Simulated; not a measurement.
# NiRh: the effect of functional

The system is NiRh.

```
CELL_PARAMETERS angstrom
1.33990 0.77359 4.19235
-1.33990 0.77359 4.19235
0.00000 -1.54719 4.19235
ATOMIC_POSITIONS crystal
Rh 0.50000 0.50000 0.50000
Ni 0.00000 0.00000 0.00000
```

The cell comes from a database or a generator and needn't be the stable form of this composition.

The cell isn't the ideal one: volume scaled by 1.06.

Alike in all runs:

```yaml
Program: an electronic-structure code
Task: single point
Potentials_or_basis: all-electron LAPW, scalar-relativistic
Cutoff: 288 eV (chosen from the basis error)
Basis_error_allowed: 0.001 eV/atom
k_mesh: 12 × 12 × 12
Occupations: fermi-dirac, width 0.05 eV
Spin: collinear spin, ferromagnetic start
Starting_moments: "[0.6, 1.0] μB"
```

```csv
functional,pressure (GPa),moment (μB)
LDA,-20.5,1.01
PBEsol,?,?
r2SCAN,-8.6,1.76
```

Problem. What does the run with functional PBEsol give?

Solution. Pressure -13.9 GPa; moment 1.25 μB.

Wall times with 2 atoms in the input: PBEsol single point, 84 s; LDA single point, 87 s; r2SCAN single point, 2.4 min. They ran on 2 threads of Arm Neoverse V1. The times give a sense of scale, and aren't a controlled comparison. The hosts were shared, and the program was a development build.
